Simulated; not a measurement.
# MoRh (P-6m2): notebook

One crystal, MoRh, is run at these levels: LDA, PBE, PBEsol, RPBE, revPBE; tasks: relaxation of cell and atoms.

Program: an electronic-structure code. These are calculated values, not measurements. Logs are shortened: lines on timing, memory, paths and dates and some standing lists are left out, and cuts for length are marked.

## (1) Starting point

It takes space group P-6m2 (No. 187, hexagonal). The conventional cell has a = 2.795 Å, b = 2.795 Å, c = 4.437 Å, α = 90.00°, β = 90.00°, γ = 120.00°. Rh (site symmetry -6m2) is surrounded by 6 Mo at 2.74 Å and 6 Rh at 2.80 Å. Around Mo (site symmetry -6m2) lie 6 Rh at 2.74 Å and 6 Mo at 2.80 Å.

The cell comes from a database or a generator and needn't be the stable form of this composition.

## (2) Relaxation of cell and atoms, LDA

The input, input.yaml:

```yaml
crystal:
  lattice:
    - [2.7954327564, 0.0, 0.0]
    - [-1.3977163782, 2.4209157816, 0.0]
    - [0.0, 0.0, 4.437367]
  atoms:
    - { symbol: Rh, position: [0.3333333333, 0.6666666667, 0.0] }
    - { symbol: Mo, position: [0.0, 0.0, 0.5] }
hamiltonian:
  xc: lda
  pseudopotentials: { kind: paw }
kpoints:
  mp_grid: { grid: [11, 11, 6] }
scf:
  occupations: { method: fermi_dirac, width: 0.05 }
output:
  forces: true
  stress: true
  eigenvalues: true
relax:
  f_tol: 0.01
  max_steps: 40
  cell: { stress_tol: 0.05 }
```

Potentials or basis: built-in PAW.

Command:

```console
dft run input.yaml --threads 2 --pin off --max-ram 5632MiB --backend cpu --events-out ev --progress --plain --runs-dir out
```

Standard output:

```text
Warning: RAYON_NUM_THREADS=2 ignored (pool sized by the plan → 2); use --threads N
Engine: dft, aarch64-unknown-linux-gnu
Pseudopotentials: kind: paw
Pseudopotential: Rh, paw, valence charge 17, recommended cutoff 420 eV (normal), Rh.paw
Pseudopotential: Mo, paw, valence charge 14, recommended cutoff 420 eV (normal), Mo.paw
Functional definition: SPW92
  exchange = slater_x
  correlation = pw_c
Crystal: 2 atoms, lattice volume = 30.030 Å³
Basis set: ecut = 420 eV, 591 PW (Γ)
Bands: 20, of which v1, the nominal top of the filled ones, is band 16 counted from 1 (15 counted from 0)
Symmetry: 12 space group operations
Space group: P-6m2 (ITA 187), of the structure as read, at distance tolerance 3.1e-5 Å
k-points: 64 of 726 (time reversal used)
Non-local potential: Rh, projectors of the file, l = 0: 3, l = 1: 2, l = 2: 2, l = 3: 1
Non-local potential: Mo, projectors of the file, l = 0: 3, l = 1: 2, l = 2: 2, l = 3: 1
PAW form: soft (Blöchl's): semilocal exchange-correlation on the pseudo side does not see the compensation charge
PAW frozen core: Rh, regenerated for the run's functional, and the local potential with it (the file was generated under x = pbe(κ = 0.804, μ = 0.2195149727645171), c = pbe(β = 0.06672455060314922))
PAW frozen core: Mo, regenerated for the run's functional, and the local potential with it (the file was generated under x = pbe(κ = 0.804, μ = 0.2195149727645171), c = pbe(β = 0.06672455060314922))
PAW one-centre angular grid: Rh, 590 points (default); XC on 64 Gauss nodes
PAW one-centre angular grid: Mo, 590 points (default); XC on 64 Gauss nodes
Initial density: superposition of atomic densities (neutral atoms: chi_scale 0, normalization atom), corrected by the library's trained network
Initial wavefunctions: pseudopotential atomic-orbital guess
Functional: x = slater, c = lda
SCF iter   1: F=—  HF=-11121.664174 eV  |F-HF|=—  |Δ(HF+E_count)|=         —  Δρ=1.21e-2  dr2=1.64e-2  ethr=1.77e-3  ⟨swp⟩=5.1  Hψ=5285  notcnv=0
preconditioner: auto → none  [metal: Δε(μ)=0.023 eV  Ē_g=5.759 eV  σ=0.050 eV  W_gap=0.11  n_scr=8 (ndim 8)  ℏωp=26.2 eV  f_vac=0.000  D(μ)=1.72/eV (n_scr^D=22)  sad-step TF]
SCF iter   2: F=—  HF=-11121.664182 eV  |F-HF|=—  |Δ(HF+E_count)|=   8.29e-6  Δρ=7.14e-3  dr2=1.11e-2  ethr=5.28e-5  ⟨swp⟩=1.6  Hψ=1953  notcnv=0
SCF iter   3: F=—  HF=-11121.662688 eV  |F-HF|=—  |Δ(HF+E_count)|=   1.49e-3  Δρ=8.38e-4  dr2=3.22e-4  ethr=3.59e-5  ⟨swp⟩=1.0  Hψ=1280  notcnv=0
SCF iter   4: F=—  HF=-11121.662663 eV  |F-HF|=—  |Δ(HF+E_count)|=   2.50e-5  Δρ=3.11e-4  dr2=2.50e-5  ethr=1.04e-6  ⟨swp⟩=2.5  Hψ=1781  notcnv=0
SCF iter   5: F=—  HF=-11121.662658 eV  |F-HF|=—  |Δ(HF+E_count)|=   5.19e-6  Δρ=3.90e-5  dr2=1.56e-7  ethr=8.08e-8  ⟨swp⟩=2.5  Hψ=2124  notcnv=0
SCF iter   6: F=-11121.662658 eV  HF=-11121.662658 eV  |F-HF|=3.05e-8  |Δ(HF+E_count)|=  1.55e-10  Δρ=1.14e-5  dr2=3.88e-8  ethr=3.23e-10  ⟨swp⟩=4.8  Hψ=5260  notcnv=0
SCF 1 converged in 6 iterations: F = -11121.662658 eV  dr2 = 3.88e-8
relax step   1: F+E_penalty+E_count = -11121.66265784 eV  Δ(F+E_penalty+E_count) = +0.000e0 eV  max|allowed force component| = 9.830e-18 eV/Å  Δτ_max = 0.0000 Å  P = -17.696 GPa  Ω = 30.030 Å³  (6 SCF iters, dr2 threshold 1.00e-7 eV, accepted)
Crystal: 2 atoms, lattice volume = 26.066 Å³
Basis set: ecut = 420 eV, 537 PW (Γ)
Initial density: handed on by an earlier stage of this run
Initial wavefunctions: those handed on with the density
iter 1 solved again at ethr=2.08e-3 eV; its pass at ethr=3.10e-3 eV (dr2=6.46e-1 eV) is discarded
SCF iter   1: F=—  HF=-11121.681004 eV  |F-HF|=—  |Δ(HF+E_count)|=         —  Δρ=3.39e-2  dr2=6.44e-1  ethr=2.08e-3  ⟨swp⟩=1.0  Hψ=7128  notcnv=0
preconditioner: auto → none  [metal: Δε(μ)=0.093 eV  Ē_g=6.757 eV  σ=0.050 eV  W_gap=0.39  n_scr=8 (ndim 8)  ℏωp=28.2 eV  f_vac=0.000  D(μ)=1.54/eV (n_scr^D=22)]
SCF iter   2: F=—  HF=-11121.635597 eV  |F-HF|=—  |Δ(HF+E_count)|=   4.54e-2  Δρ=1.30e-2  dr2=1.08e-1  ethr=2.08e-3  ⟨swp⟩=1.6  Hψ=1335  notcnv=0
SCF iter   3: F=—  HF=-11121.624683 eV  |F-HF|=—  |Δ(HF+E_count)|=   1.09e-2  Δρ=4.19e-3  dr2=8.10e-3  ethr=3.49e-4  ⟨swp⟩=1.9  Hψ=1541  notcnv=0
SCF iter   4: F=—  HF=-11121.623868 eV  |F-HF|=—  |Δ(HF+E_count)|=   8.14e-4  Δρ=8.77e-4  dr2=3.16e-4  ethr=2.61e-5  ⟨swp⟩=1.0  Hψ=1560  notcnv=0
SCF iter   5: F=—  HF=-11121.623835 eV  |F-HF|=—  |Δ(HF+E_count)|=   3.33e-5  Δρ=2.25e-4  dr2=9.67e-6  ethr=1.02e-6  ⟨swp⟩=2.0  Hψ=1552  notcnv=0
SCF iter   6: F=—  HF=-11121.623831 eV  |F-HF|=—  |Δ(HF+E_count)|=   4.39e-6  Δρ=7.30e-5  dr2=2.19e-6  ethr=3.12e-8  ⟨swp⟩=2.0  Hψ=2014  notcnv=0
SCF iter   7: F=-11121.623831 eV  HF=-11121.623831 eV  |F-HF|=1.64e-9  |Δ(HF+E_count)|=   2.64e-7  Δρ=3.82e-6  dr2=2.81e-9  ethr=6.45e-10  ⟨swp⟩=3.2  Hψ=4895  notcnv=0
SCF 2 converged in 7 iterations: F = -11121.623831 eV  dr2 = 2.81e-9
relax step   2: F+E_penalty+E_count = -11121.62383054 eV  Δ(F+E_penalty+E_count) = +3.883e-2 eV  max|allowed force component| = 1.648e-17 eV/Å  Δτ_max = 0.0000 Å  P = +26.808 GPa  Ω = 26.066 Å³  energy of the carried Pulay correction = +1.366e-3 eV  (7 SCF iters, dr2 threshold 2.00e-7 eV, rejected (line search))
Crystal: 2 atoms, lattice volume = 28.316 Å³
Basis set: ecut = 420 eV, 573 PW (Γ)
iter 1 solved again at ethr=8.95e-4 eV; its pass at ethr=3.10e-3 eV (dr2=2.77e-1 eV) is discarded
[... 21 lines left out ...]
SCF iter   6: F=-11121.779191 eV  HF=-11121.779191 eV  |F-HF|=1.73e-10  |Δ(HF+E_count)|=  8.55e-10  Δρ=9.48e-7  dr2=2.38e-10  ethr=2.22e-11  ⟨swp⟩=1.1  Hψ=3910  notcnv=0
SCF 4 converged in 6 iterations: F = -11121.779191 eV  dr2 = 2.38e-10
relax step   4: F+E_penalty+E_count = -11121.77919097 eV  Δ(F+E_penalty+E_count) = -2.225e-3 eV  max|allowed force component| = 2.082e-17 eV/Å  Δτ_max = 0.0000 Å  P = -0.055 GPa  Ω = 28.070 Å³  energy of the carried Pulay correction = +6.520e-4 eV  (6 SCF iters, dr2 threshold 2.00e-7 eV, accepted)
Crystal: 2 atoms, lattice volume = 28.064 Å³
iter 1 solved again at ethr=4.57e-9 eV; its pass at ethr=3.10e-3 eV (dr2=1.42e-6 eV) is discarded
SCF iter   1: F=—  HF=-11121.779194 eV  |F-HF|=—  |Δ(HF+E_count)|=         —  Δρ=4.87e-5  dr2=1.40e-6  ethr=4.57e-9  ⟨swp⟩=2.4  Hψ=6421  notcnv=0
preconditioner: auto → none  [metal: Δε(μ)=0.023 eV  Ē_g=6.251 eV  σ=0.050 eV  W_gap=0.11  n_scr=8 (ndim 8)  ℏωp=27.1 eV  f_vac=0.000  D(μ)=1.40/eV (n_scr^D=10)]
SCF iter   2: F=—  HF=-11121.779194 eV  |F-HF|=—  |Δ(HF+E_count)|=   1.13e-7  Δρ=1.67e-5  dr2=1.93e-7  ethr=4.50e-9  ⟨swp⟩=1.0  Hψ=1280  notcnv=0
SCF iter   3: F=—  HF=-11121.779194 eV  |F-HF|=—  |Δ(HF+E_count)|=   2.09e-8  Δρ=6.41e-6  dr2=1.44e-8  ethr=6.23e-10  ⟨swp⟩=1.0  Hψ=1280  notcnv=0
iter 4 did not close the SCF: its close was put off for the readings that it lacked (scf_convergence_deferred on its scf_iter line)
SCF iter   4: F=-11121.779194 eV  HF=-11121.779194 eV  |F-HF|=1.24e-10  |Δ(HF+E_count)|=   2.40e-9  Δρ=8.36e-7  dr2=1.90e-10  ethr=4.64e-11  ⟨swp⟩=2.0  Hψ=1780  notcnv=0
iter 5 did not close the SCF: its close was put off for the readings that it lacked (scf_convergence_deferred on its scf_iter line)
SCF iter   5: F=-11121.779194 eV  HF=-11121.779194 eV  |F-HF|=1.82e-12  |Δ(HF+E_count)|=  6.00e-11  Δρ=2.20e-7  dr2=7.30e-12  ethr=1.00e-12  ⟨swp⟩=2.2  Hψ=2085  notcnv=0
SCF iter   6: F=-11121.779194 eV  HF=-11121.779194 eV  |F-HF|=0.00e0  |Δ(HF+E_count)|=  1.82e-12  Δρ=4.71e-8  dr2=7.65e-13  ethr=1.00e-12  ⟨swp⟩=1.0  Hψ=2816  notcnv=0
SCF 5 converged in 6 iterations: F = -11121.779194 eV  dr2 = 7.65e-13
relax step   5: F+E_penalty+E_count = -11121.77919392 eV  Δ(F+E_penalty+E_count) = -2.951e-6 eV  max|allowed force component| = 1.214e-17 eV/Å  Δτ_max = 0.0000 Å  P = -0.000 GPa  Ω = 28.064 Å³  energy of the carried Pulay correction = +6.538e-4 eV  (6 SCF iters, dr2 threshold 1.18e-8 eV, accepted)
Initial wavefunctions: pseudopotential atomic-orbital guess (no wavefunctions were taken with the density)
iter 1 solved again at ethr=7.14e-8 eV; its pass at ethr=3.10e-3 eV (dr2=2.21e-5 eV) is discarded
SCF iter   1: F=—  HF=-11121.778629 eV  |F-HF|=—  |Δ(HF+E_count)|=         —  Δρ=1.02e-4  dr2=2.30e-7  ethr=7.14e-8  ⟨swp⟩=3.0  Hψ=8583  notcnv=0
preconditioner: auto → none  [metal: Δε(μ)=0.023 eV  Ē_g=6.252 eV  σ=0.050 eV  W_gap=0.12  n_scr=8 (ndim 8)  ℏωp=27.1 eV  f_vac=0.000  D(μ)=1.40/eV (n_scr^D=10)]
SCF iter   2: F=—  HF=-11121.778629 eV  |F-HF|=—  |Δ(HF+E_count)|=   9.66e-8  Δρ=4.97e-5  dr2=5.20e-8  ethr=7.43e-10  ⟨swp⟩=2.0  Hψ=2165  notcnv=0
SCF iter   3: F=—  HF=-11121.778629 eV  |F-HF|=—  |Δ(HF+E_count)|=   3.27e-8  Δρ=1.96e-6  dr2=2.87e-10  ethr=1.68e-10  ⟨swp⟩=2.0  Hψ=1344  notcnv=0
iter 4 did not close the SCF: its close was put off for the readings that it lacked (scf_convergence_deferred on its scf_iter line)
SCF iter   4: F=-11121.778629 eV  HF=-11121.778629 eV  |F-HF|=3.64e-12  |Δ(HF+E_count)|=  3.64e-12  Δρ=4.25e-7  dr2=1.82e-11  ethr=1.00e-12  ⟨swp⟩=2.0  Hψ=2143  notcnv=0
iter 5 did not close the SCF: its close was put off for the readings that it lacked (scf_convergence_deferred on its scf_iter line)
SCF iter   5: F=-11121.778629 eV  HF=-11121.778629 eV  |F-HF|=3.64e-12  |Δ(HF+E_count)|=    0.00e0  Δρ=1.36e-7  dr2=4.47e-12  ethr=1.00e-12  ⟨swp⟩=1.0  Hψ=1280  notcnv=0
iter 6 did not close the SCF: its close was put off for the readings that it lacked (scf_convergence_deferred on its scf_iter line)
SCF iter   6: F=-11121.778629 eV  HF=-11121.778629 eV  |F-HF|=0.00e0  |Δ(HF+E_count)|=    0.00e0  Δρ=1.97e-8  dr2=7.29e-14  ethr=1.00e-12  ⟨swp⟩=1.0  Hψ=1280  notcnv=0
iter 7 did not close the SCF: its close was put off for the readings that it lacked (scf_convergence_deferred on its scf_iter line)
SCF iter   7: F=-11121.778629 eV  HF=-11121.778629 eV  |F-HF|=1.82e-12  |Δ(HF+E_count)|=    0.00e0  Δρ=2.81e-9  dr2=1.34e-15  ethr=1.00e-12  ⟨swp⟩=1.0  Hψ=1280  notcnv=0
SCF iter   8: F=-11121.778629 eV  HF=-11121.778629 eV  |F-HF|=3.64e-12  |Δ(HF+E_count)|=  3.64e-12  Δρ=4.50e-10  dr2=2.94e-17  ethr=1.00e-12  ⟨swp⟩=2.5  Hψ=3876  notcnv=0
SCF 6 converged in 8 iterations: F = -11121.778629 eV  dr2 = 2.94e-17
relax step   6: F+E_penalty+E_count = -11121.77862883 eV  Δ(F+E_penalty+E_count) = +5.651e-4 eV  max|allowed force component| = 1.084e-17 eV/Å  Δτ_max = 0.0000 Å  P = -0.010 GPa  Ω = 28.064 Å³  stress off target by 1.15e-2 GPa  SCF on the basis re-selected at this cell (its energy is not comparable with the rows above)  (8 SCF iters)
basis re-selected at this cell: Δ(F+E_penalty+E_count) = +5.651e-4 eV, ΔP = -0.010 GPa vs the last step (what re-selecting the basis moved, of the pressure what is left beyond the Pulay correction that the steps carried, after the strain that the cell walked since its last selection, with what the two solves' SCF thresholds leave and, on support functions, any second-order correction that the steps lacked; it is no measure of the basis error at this ecutwfc). This SCF's stress stands 1.15e-2 GPa from its target on what of the cell is left free (relax.cell.stress_tol is 5.00e-2 GPa) and its largest allowed force component is 1.08e-17 eV/Å (relax.f_tol is 1.00e-2 eV/Å): within both
SCF converged after 8 iterations
Free energy (F): -11121.778629 eV
Harris-Foulkes:  -11121.778629 eV  (|F-HF|=3.64e-12)
Internal energy: -11121.766813 eV  (E = F + TS)
E sigma→0 (E₀):  -11121.772721 eV
Entropy (-TS):   -0.011816 eV (-5.908 meV/atom)
Fermi energy:    22.494569 eV
--- Per-component energies (eV) ---
  E_band       = -116.909772
  E_kinetic    = 1018.799621
  E_local      = -2354.868100  (includes V_loc(G=0)·N_el)
  E_nonlocal   = 507.904967
  E_hartree    = 820.969759
  E_xc         = -404.690831
  E_vxc        = -508.990672  (∫ρ·V_xc dr)
  E_paw        = -6553.380727  (= ΣΔE_a)
  E_vpaw       = -421.695904  (= ΣTr[D̂ρ^β])
  E_aug_tail   = 0.000798  (compensation charges beyond the density's cutoff)
  E_ewald      = -4157.597599
  E_core_change = 1.095298  (= ΣΔE_core)
  E_smearing   = -0.011816  (= −TS)
  E_closure    = 0.000000  (closes the sum)
  Σ components = -11121.778629   (vs F -11121.778629, Δ=0.00e0)
--- Forces (eV/Å), atoms counted from 1 ---
  atom   1  Rh     0.00000000     0.00000000     0.00000000
  atom   2  Mo     0.00000000     0.00000000     0.00000000
  max |Σ_I F_I| component: 2.17e-17 eV/Å
--- Stress (GPa, compression-positive) ---
       -0.011522       0.000000       0.000000
        0.000000      -0.011522       0.000000
        0.000000       0.000000      -0.008190
  P = ⅓ Tr σ = -0.0104 GPa (-0.104 kbar)
--- Band table (eV; the first three rows and the last of 64) ---
  k-point 0: bands = ["-56.1739", "-38.3255", "-24.2575", "-23.8236", "-23.8236", "-12.5226", "-11.6710", "-11.6710", "14.7439", "16.5841", "19.6886", "19.6886", "20.4235", "20.9864", "20.9864", "21.8731", "21.8731", "23.9094", "25.1667", "25.1667"]
  k-point 1: bands = ["-56.1739", "-38.3265", "-24.2510", "-23.8235", "-23.8235", "-12.5388", "-11.6714", "-11.6714", "15.0496", "16.6850", "19.6225", "19.6225", "20.2502", "20.8261", "20.8261", "22.1606", "22.1606", "23.0533", "25.1856", "25.1856"]
  k-point 2: bands = ["-56.1738", "-38.3283", "-24.2380", "-23.8234", "-23.8234", "-12.5713", "-11.6720", "-11.6720", "15.8278", "16.9160", "19.5327", "19.5327", "19.8159", "20.5464", "20.5464", "21.4857", "22.7182", "22.7182", "25.1490", "25.1490"]
  k-point 63: bands = ["-56.1030", "-38.0687", "-24.2180", "-24.1676", "-24.1208", "-12.7677", "-12.5027", "-12.3069", "17.7980", "17.8315", "18.5522", "18.7648", "19.6152", "20.8091", "21.8101", "22.4307", "23.7018", "25.3283", "29.5634", "31.8818"]
--- Relaxed structure (5 steps of the walk, 4 accepted, 1 SCFs on fresh bases) ---
  F+E_penalty+E_count = -11121.77862883 eV   max|allowed force component| = 1.084e-17 eV/Å   (the final SCF, on the basis selected at the relaxed cell)
  cell:  # Å, volume = 28.0645 Å³
    - [2.7275532618836125, 0.0, 0.0]
    - [-1.3637766309418062, 2.3621304149663183, 0.0]
    - [0.0, 0.0, 4.355919373226254]
  atoms:
    - { symbol: Rh, position: [0.33333333333333337, 0.6666666666666667, 0.0] }
    - { symbol: Mo, position: [0.0, -2.7755575615628914e-17, 0.5] }
```

It took 13 s on 2 threads of Arm Neoverse V1, shared host; peak memory 0.34 GiB.

Results:

- Free energy: -11121.7786 eV
- Relaxed volume: 14.03 Å³/atom
- Relaxed cell: a = 2.728 Å, b = 2.728 Å, c = 4.356 Å, α = 90.00°, β = 90.00°, γ = 120.00°
- Space group after relaxing (to 0.05 Å): P-6m2 (No. 187)
- Energy gained by relaxing: 58.0 meV/atom
- Ionic steps: 5
- Pressure after relaxing: 0.0 GPa
- Band gap on the k mesh: none (metal or under the smearing width)

Step by step:
| step | energy change (eV) | largest force (eV/Å) | volume (Å³) |
| --- | --- | --- | --- |
| 1 | 0.0000 | 0.0000 | 30.03 |
| 2 | -0.1143 | 0.0000 | 28.32 |
| 3 | -0.1165 | 0.0000 | 28.07 |
| 4 | -0.1165 | 0.0000 | 28.06 |
| 5 | -0.1160 | 0.0000 | 28.06 |

Final structure:
```
Rh Mo
1.0
     2.72755    0.00000    0.00000
    -1.36378    2.36213    0.00000
     0.00000    0.00000    4.35592
Rh Mo
1 1
Direct
  0.33333 0.66667 0.00000
  0.00000 0.00000 0.50000
```

Levels at points of the mesh, in eV from the Fermi level:
| k point | band 12 | band 13 | band 14 | band 15 | band 16 | band 17 | band 18 | band 19 | band 20 |
| --- | --- | --- | --- | --- | --- | --- | --- | --- | --- |
| (0.00, 0.00, 0.00) | -2.81 | -2.07 | -1.51 | -1.51 | -0.62 | -0.62 | 1.41 | 2.67 | 2.67 |
| (0.00, 0.00, -0.50) | -2.99 | -2.99 | -2.08 | -2.08 | -1.77 | 0.53 | 0.53 | 2.58 | 2.58 |

Caveat: the plane-wave basis is chosen anew once the cell has moved, so the energies of steps on either side of that aren't comparable; the PAW data sets come from PBE, with cores solved anew for the run's functional, which leaves a small shift of forces and pressure.

(Part 1 of 2 ends here.)
